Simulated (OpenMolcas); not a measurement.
# W⁵⁺ among point charges: CASSCF and CASPT2 levels and susceptibility

How does a field of 6 point charges split the states of W⁵⁺, and what χT follows?

The numbers are computed with OpenMolcas 26.06 (state-averaged CASSCF and CASPT2, spin-orbit coupling by RASSI with atomic mean-field integrals), except any that are marked as measured or tabulated.

## 1. Starting point

* Species: W⁵⁺ (tungsten, Z = 74, 69 electrons)
* Basis: ANO-RCC-VDZP [7s6p4d2f1g], 68 functions
* Scalar Hamiltonian: DKH2, point nucleus
* Inactive shells: 1s 2s 2p 3s 3p 3d 4s 4p 4d 4f 5s 5p
* Active space: 1 electron in 5 orbitals (5d)
* Some configurations of this space: 5d
* Orbitals: optimised for each spin and parity, averaged over all roots

Outer shells as boxes (Hund's rule):

5d
```
5d [↑ ][  ][  ][  ][  ]
```

The ion sits among 6 point charges of -0.85 e arranged as an octahedron (Oh), 1.95 Å from the ion.

The work runs as a chain of OpenMolcas steps in one folder; each step below is one input file. The outputs are cut to the sections that carry results. Labels, J, g values, rates, χT and fits are worked out afterwards by a script from the matrices that RASSI stores. The input lists half of the charges; inversion (Group=XYZ) makes the rest.

## 2. Basis and integrals

The input, a.inp:

```
&GATEWAY
Coord
1

W 0.0 0.0 0.0
Basis=ANO-RCC-VDZP
Group=XYZ
NoMove
AngMom=0.0 0.0 0.0
AMFI
XField
3 Angstrom 0
1.950000 0.000000 0.000000 -0.850000
0.000000 1.950000 0.000000 -0.850000
0.000000 0.000000 1.950000 -0.850000
&SEWARD
```

What it wrote:

```text
Basis set label: W.ANO-RCC...7S6P4D2F1G.

      Electronic valence basis set:
      ------------------
      Associated Effective Charge  74.000000 au
      Associated Actual Charge     74.000000 au
      Nuclear Model: Point charge

      Shell  nPrim  nBasis  Cartesian Spherical Contaminant
         s      24       7        X
         p      21       6        X
         d      15       4                 X
         f      11       2                 X
         g       4       1                 X
                  Relativistic Douglas-Kroll-Hess integrals:
                    - DKH order of Hamiltonian: 2
                    - DKH order of Properties : 0
                  Atomic mean-field integrals
```

## 3. Reference wave functions, doublets of even parity, 5 roots

The input, a.inp:

```
&RASSCF
FileOrb=start.orb
Symmetry=1
Spin=2
nActEl=1 0 0
Inactive=15 19
Ras2=5 0
CIRoot=5 5 1
SDav=5
CIMx=300
Iter=120 100
PrWF=0.3
OrbListing=Nothing
MaxOrb=0
>>> COPY $Project.JobIph JOB001
```

start.orb holds the contracted functions of the basis, ordered by shell, or the orbitals of the step before.

What it wrote (excerpt; [...] marks lines left out):

```text
[...]
      Number of active orbitals                  5
[...]
      Spin quantum number                      0.5
[...]
      Active orbitals                            5   0
[...]
      Number of CSFs                             5
      Number of root(s) required                 5
[...]
      Convergence after  8 iterations
[...]
      Natural orbitals and occupation numbers for root  1
      sym 1:  -0.000000  -0.000000   0.000000   1.000000   0.000000
      Natural orbitals and occupation numbers for root  2
      sym 1:   1.000000  -0.000000   0.000000  -0.000000   0.000000
      Natural orbitals and occupation numbers for root  3
      sym 1:  -0.000000   1.000000   0.000000   0.000000  -0.000000
::    RASSCF root number  1 Total energy: -16129.39706810
::    RASSCF root number  2 Total energy: -16129.39706810
::    RASSCF root number  3 Total energy: -16129.39706810
::    RASSCF root number  4 Total energy: -16129.36799718
::    RASSCF root number  5 Total energy: -16129.36799718
```

## 4. RASSI: spin-orbit coupling between the states

The input, a.inp:

```
&RASSI
NrOfJobIphs=1 5
1 2 3 4 5
IphNames
JOB001
EJob
SpinOrbit
DIPRint=1.0
SOCoupling=1000.0
Subsets=2
Property=9
'ANGMOM' 1 'ANGMOM' 2 'ANGMOM' 3 'MLTPL  1' 1 'MLTPL  1' 2 'MLTPL  1' 3
'AMFI' 1 'AMFI' 2 'AMFI' 3
SOProperty=3
'ANGMOM' 1 'ANGMOM' 2 'ANGMOM' 3
```

What it wrote (excerpt; [...] marks lines left out):

```text
SPIN-FREE ENERGIES:
  (Shifted by EMIN (a.u.) =     -16129.3970681043)
 SF State       Relative EMIN(au)   Rel lowest level(eV)    D:o, cm**(-1)      L_eff
     1             0.0000000000        0.0000000000              0.0000         2.0
     2             0.0000000000        0.0000000000              0.0000         2.0
     3             0.0000000000        0.0000000000              0.0000         2.0
     4             0.0290709259        0.7910601938           6380.3307         2.0
     5             0.0290709259        0.7910601938           6380.3307         2.0
     Dipole printing threshold changed to   1.00000000E+00
Eigenvalues of complex Hamiltonian:
   -----------------------------------
  (Shifted by EMIN (a.u.) =     -16129.3970681043)
 SO State       Relative EMIN(au)   Rel lowest level(eV)    D:o, cm**(-1)     J-value
     1            -0.0194419979        0.0000000000              0.0000         1.3
     2            -0.0194419979        0.0000000000              0.0000         1.2
     3            -0.0194419979        0.0000000000              0.0000         1.2
     4            -0.0194419979        0.0000000000              0.0000         1.2
     5             0.0179132487        1.0164880436           8198.5290         2.0
     6             0.0179132487        1.0164880436           8198.5290         2.0
     7             0.0395562995        1.6054254601          12948.6296         1.9
     8             0.0395562995        1.6054254601          12948.6296         1.9
     9             0.0395562995        1.6054254601          12948.6296         1.9
    10             0.0395562995        1.6054254601          12948.6296         1.9
Weights of the five most important spin-orbit-free states for each spin-orbit state.
[...]
```

Time for these steps: 1.1 s (1 thread, shared host).

Spin-free states, with their symmetry labels:

```tsv
state	degeneracy	E (cm-1)	free-ion L (%)
2T2	3	0	D (100)
2E	2	6380	D (100)
```

With spin-orbit coupling:

```csv
E (cm-1),Degeneracy,Label,2S+1,g
0.0,4,Γ8,2,
8199,2,Γ7,2,2.00 2.00 2.00
12949,4,Γ8,2,
```

Principal g values are given for doublets only; a zero marks a field direction without first-order Zeeman splitting.

Powder χT (cm³ K/mol): 0.22 at 2 K, 0.22 at 5 K, 0.22 at 10 K, 0.22 at 20 K, 0.22 at 50 K, 0.22 at 100 K, 0.23 at 150 K, 0.23 at 200 K, 0.23 at 250 K, 0.23 at 300 K.

A ligand-field fit to the states below 45000 cm-1 gives 10Dq = 6380 cm-1, the gap between the two states.

## 5. CASPT2: IPEA 0.25, imaginary shift 0.1 (closed shells correlated: 4f 5s 5p)

The input, a.inp:

```
>>> COPY JOB001 $Project.JobIph
&CASPT2
Multistate=5 1 2 3 4 5
NoMult
Frozen=14 9
IPEA=0.25
Imaginary=0.1
MaxIter=60
WThr=0.0 0.3 0.05
PrWF=0.5
NoMix
```

What it wrote:

```text
Orbital specifications:
      -----------------------

      Symmetry species                           1   2
                                                ag  au
      Frozen orbitals                           14   9
      Inactive orbitals                          1  10
      Active orbitals                            5   0
      Secondary orbitals                        16  13
      Deleted orbitals                           0   0
      Number of basis functions                 36  32
Type of calculation                        SS-CASPT2
      Fock operator                              state-specific
      IPEA shift                                 0.25
      Real shift                                 0.00
      Imaginary shift                            0.10
      The input orbitals will be transformed to quasi-canonical
Reference energy:      -16129.3970681043
      E2 (Non-variational):      -0.7252070544
      Shift correction:          -0.0000970002
      E2 (Variational):          -0.7253040546
      Total energy:          -16130.1223721589
      Residual norm:              0.0000000914
      Reference weight:           0.93144
      Contributions to the CASPT2 correlation energy
      Active & Virtual Only:          0.0000000000
      One Inactive Excited:          -0.0434272495
      Two Inactive Excited:          -0.6817798049
Reference energy:      -16129.3970681043
      E2 (Non-variational):      -0.7254451854
      Shift correction:          -0.0000972590
      E2 (Variational):          -0.7255424443
      Total energy:          -16130.1226105486
      Residual norm:              0.0000000922
      Reference weight:           0.93137
      Contributions to the CASPT2 correlation energy
      Active & Virtual Only:          0.0000000000
      One Inactive Excited:          -0.0436657313
      Two Inactive Excited:          -0.6817794541
::    CASPT2 Root  1     Total energy: -16130.12237216
::    CASPT2 Root  2     Total energy: -16130.12261055
::    CASPT2 Root  3     Total energy: -16130.12237185
::    CASPT2 Root  4     Total energy: -16130.09315675
::    CASPT2 Root  5     Total energy: -16130.09313793
```

This run: 0.62 s of run time, 1 thread, shared host.

SS-CASPT2: lowest energy less the reference's lowest, -0.7254 hartree; reference weights 0.931 to 0.932.

States without spin-orbit coupling:

```tsv
state	degeneracy	E (cm-1)	free-ion L (%)
2T2	3	0	D (100)
2E	2	6432	D (100)
```

With spin-orbit coupling:

```json
{"E (cm-1)": "0", "Degeneracy": "4", "Label": "Γ8", "2S+1": "2", "g": ""}
{"E (cm-1)": "8190", "Degeneracy": "2", "Label": "Γ7", "2S+1": "2", "g": "2.00 2.00 2.00"}
{"E (cm-1)": "12980", "Degeneracy": "4", "Label": "Γ8", "2S+1": "2", "g": ""}
```

Powder χT (cm³ K/mol): 0.22 at 2 K, 0.22 at 5 K, 0.22 at 10 K, 0.22 at 20 K, 0.22 at 50 K, 0.22 at 100 K, 0.22 at 150 K, 0.23 at 200 K, 0.23 at 250 K, 0.23 at 300 K.

A ligand-field fit to the states below 45000 cm-1 gives 10Dq = 6432 cm-1, the gap between the two states.

## 6. The methods side by side

A. CASSCF
B. SS-CASPT2, IPEA 0.25, imaginary shift 0.1 (closed shells correlated: 4f 5s 5p)

```tsv
method	ground state	first state of that spin (cm-1)	first gap with spin-orbit (cm-1)	χT at 300 K
A	2T2	2E 6380	8198.5	0.23
B	2T2	2E 6432	8189.5	0.23
```

## 7. Results

| quantity | value |
| --- | --- |
| method | SS-CASPT2, IPEA 0.25, imaginary shift 0.1 (closed shells correlated: 4f 5s 5p) |
| spin-free ground state | 2T2, 3-fold in its orbital part |
| first state of the same spin within the active space | 2E at 6430 cm⁻¹ |
| lowest level | 4-fold Γ8 |
| next level | 8189.5 cm⁻¹ |
| χT at 300 K | 0.23 cm³ K/mol |
| effective moment at 300 K | 1.35 μB |

Cost by method:

```tsv
method	time of its own steps	time with the reference
A. CASSCF	1.1 s	1.1 s
B. SS-CASPT2, IPEA 0.25, imaginary shift 0.1, +4f 5s 5p	0.62 s	1.7 s
```

Times are of one thread on a shared host.

What this shows: The spin-free ground state (2T2) comes to 100 % from free-ion D terms and keeps the highest spin of the shell. χT at 300 K is 0.23, against 0.38 cm³ K/mol for the spin alone, so orbital moment lowers it. A ligand-field fit to the states below 45000 cm-1 gives 10Dq = 6432 cm-1, the gap between the two states. CASPT2 does not keep the components of a term degenerate, and the means are used. Point charges leave out covalency, so the field and the spin state can differ from those of real complexes. This is an electrostatic model: the charges have no orbitals.

Of two timed runs behind this, the shorter took 0.62 s of wall time and the longer 1.1 s, on one thread (processor not recorded).
